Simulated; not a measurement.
**SiGePH+ (quartet): trial inputs and their diagnosis**

3 inputs are run for SiGePH+ (quartet) as typed; the log has to tell whether the result can be used and what must change.

Method: the settings change from run to run; program: unnamed code, Gaussian basis.

19 further runs of the same task are left out: 9 that didn't finish, 10 set aside as unsound or not needed. Runs told in other sessions of the task aren't counted.

## (1) What is computed

The geometry is a PBE0/def2-TZVP stationary point (not a proven minimum) of the parent state, kept for this charge and spin. No spin-orbit coupling is included. The filled d shell of Ge may be among the frozen orbitals whatever the setting's name suggests.

4 atoms, charge 1, spin multiplicity 4.

Atoms are counted from 1 here; the program's logs count them from 0.

Bond lengths: P1–Ge2 2.700 Å, P1–Si3 2.196 Å, P1–H4 1.445 Å, Ge2–Si3 2.300 Å. Angles: Ge2–P1–Si3 54.9°, Ge2–P1–H4 57.1°, Si3–P1–H4 112.0°, P1–Ge2–Si3 51.3°, P1–Si3–Ge2 73.8°.

## (2) Input 1

in.yaml

```yaml
crystal:
  periodic: [false, false, false]
  atoms:
    - {symbol: P, position_ang: [0.000000, 0.740966, 1.629479]}
    - {symbol: Ge, position_ang: [0.000000, 0.156794, -1.006535]}
    - {symbol: Si, position_ang: [0.000000, -1.285717, 0.784652]}
    - {symbol: H, position_ang: [0.000000, 1.756057, 0.601480]}
basis:
  gaussian: {orbitals: STO-3G}
total_charge: 1
magnetization: {spin_polarized: false, initial_magnetization: 3}
correlation: {method: fic_mrcisd_q, electrons: outside_noble_gas}
scf: {lower_state_search: full}
output: {forces: true}
```

Started as:

```bash
$ dft run in.yaml --threads 1 --pin off --events-out ev --progress --plain --max-ram 2393MiB
```

What it wrote:

```text
Error: this correlation method needs an active space: name one as the reference
```

It took 0.03 s on 1 thread of Arm Neoverse V2, shared host.

**Diagnosis.** The run was refused. This method needs an active space and has none. To mend it, add an active_space block.

## (3) Input 2

in.yaml

```yaml
crystal:
  periodic: [false, false, false]
  atoms:
    - {symbol: P, position_ang: [0.000000, 0.740966, 1.629479]}
    - {symbol: Ge, position_ang: [0.000000, 0.156794, -1.006535]}
    - {symbol: Si, position_ang: [0.000000, -1.285717, 0.784652]}
    - {symbol: H, position_ang: [0.000000, 1.756057, 0.601480]}
basis:
  gaussian: {orbitals: 6-31G}
total_charge: 1
magnetization: {spin_polarized: true, initial_magnetization: 9}
correlation: {method: ccsd_t, electrons: outside_noble_gas}
scf: {omitted_lower_state_checks: [cluster_reference]}
output: {forces: true}
```

Launched as before.

What it wrote (excerpt; [...] marks lines left out):

```text
Functional definition: HF
  name "HF"
  cite "Fock, Z. Phys. 61, 126 (1930) doi:10.1007/BF01340294"
  parent pbe
[...]
563 factors; integrals over basis functions are off by at most 2.5e-4 eV
[...]
mean field -73589.19602804 eV, -2704.3530734819 hartree, gradient 2.8e-6 eV, S^2 24.759131; 3 other end points of the search recorded, 0 dependent functions left out
24 core orbitals not correlated: weight in the atoms' cores, before any rotation towards them, 0.998 or more for the frozen orbitals, at most 0.000 for the correlated occupied ones
reference -73589.19602804 eV, -2704.3530734819 hartree; 11, 2 occupied and 22, 31 virtual orbitals, 563 factors
second order -1.32202904 eV of doubles, -0.00000000 eV of singles
cycle   1  -1.65901898 eV  change   -3.4e-1 eV  update   5.9e-2
[...]
cycle  18  -1.90466066 eV  change    2.4e-7 eV  update   5.7e-7
perturbative correction -0.03930323 eV, -0.0014443671 hartree
[...]
Total energy: -73591.13999193 eV, -2704.4245128371 hartree
Atom 0 at     0.000000     0.740966     1.629479 Å, force     0.000000     7.312784     4.830097 eV/Å
Atom 1 at     0.000000     0.156794    -1.006535 Å, force    -0.000000     1.073646    -6.896857 eV/Å
Atom 2 at     0.000000    -1.285717     0.784652 Å, force     0.000000   -11.047485     0.775664 eV/Å
Atom 3 at     0.000000     1.756057     0.601480 Å, force    -0.000000     2.661055     1.291097 eV/Å
Dipole moment:    -0.000000     0.541914     0.878709 e Å
Checks for a lower state left out: cluster_reference
```

It took 5.5 s on 1 thread of Arm Neoverse V2, shared host.

**Diagnosis.** The run converged, which proves nothing about the input. Far too many unpaired electrons are asked for. Its energy belongs to the state of multiplicity 10, not to the quartet that was meant. Fix: set initial_magnetization to that of the wanted state.

## (4) Input 3

in.yaml

```yaml
crystal:
  periodic: [false, false, false]
  atoms:
    - {symbol: P, position_ang: [0.000000, 0.740966, 1.629479]}
    - {symbol: Ge, position_ang: [0.000000, 0.156794, -1.006535]}
    - {symbol: Si, position_ang: [0.000000, -1.285717, 0.784652]}
    - {symbol: H, position_ang: [0.000000, 1.756057, 0.601480]}
basis:
  gaussian: {orbitals: cc-pVDZ}
total_charge: 1
magnetization: {spin_polarized: false, initial_magnetization: 3}
correlation: {active_space: {window: {electrons: 5, orbitals: 5}, states: [{multiplicity: 4, irrep: 12, weights: [1]}]}}
scf: {lower_state_search: full}
```

The command is unchanged.

What it wrote:

```text
Functional definition: HF
  name "HF"
  cite "Fock, Z. Phys. 61, 126 (1930) doi:10.1007/BF01340294"
  parent pbe
  exchange = exact_x
  correlation = 0
the irreps are read with x along [0.000, 1.000, 0.000], y along [0.000, 0.000, 1.000] and z along [1.000, 0.000, 0.000] of the geometry given
1366 factors; integrals over basis functions are off by at most 1.7e-7 eV
mean field evaluation 1: about -73610.2854 eV, gradient 1.3e1 eV
mean field evaluation 2: about -73610.2940 eV, gradient 1.3e1 eV
mean field evaluation 4: about -73611.5392 eV, gradient 2.1e0 eV
mean field evaluation 8: about -73611.6750 eV, gradient 4.7e-1 eV
mean field evaluation 16: about -73611.7437 eV, gradient 1.6e-1 eV
mean field evaluation 32: about -73611.6806 eV, gradient 1.8e0 eV
mean field evaluation 64: about -73612.1388 eV, gradient 3.8e0 eV
mean field evaluation 96: about -73611.6231 eV, gradient 6.9e-1 eV
mean field evaluation 128: about -73553.8581 eV, gradient 2.0e2 eV
mean field evaluation 160: about -73556.9005 eV, gradient 1.6e2 eV
mean field evaluation 192: about -73610.6792 eV, gradient 7.2e-2 eV
mean field evaluation 224: about -73612.6099 eV, gradient 7.9e-5 eV
mean field evaluation 256: about -73610.6786 eV, gradient 1.1e-1 eV
mean field evaluation 288: about -73611.7428 eV, gradient 4.2e-2 eV
mean field -73612.60993754 eV, -2705.2135187856 hartree, gradient 2.7e-6 eV, S^2 3.750000; 15 other end points of the search recorded, 0 dependent functions left out
reference -73612.60993754 eV, -2705.2135187856 hartree; 32, 29 occupied and 36, 39 virtual orbitals, 1366 factors
Error: the irrep 12 is not accepted for these orbitals, which take A', A'', or 1 to 2
```

Run time: 17 s. Hardware: 1 thread of Arm Neoverse V2, shared host.

Diagnosis: The run stopped with an error. The symmetry label isn't among those of the (sub)group in which the program labels its orbitals. Cure: name an irrep that the log lists.

## (5) How the runs ended

| input | level | ended | cause | time |
| --- | --- | --- | --- | --- |
| 1 | 'fic_mrcisd_q'/STO-3G | refused | this method needs an active space and has none | 0.03 s |
| 2 | CCSD(T) on UHF/6-31G | converged | far too many unpaired electrons are asked for | 5.5 s |
| 3 | CASSCF(5,5)/cc-pVDZ | stopped by an error | the symmetry label isn't among those of the (sub)group in which the program labels its orbitals | 17 s |

1 refused, 1 converged, 1 stopped by an error. The input that converges on a wrong geometry or spin is the dangerous one: no error points at it, so geometry and ⟨S²⟩ have to be checked.
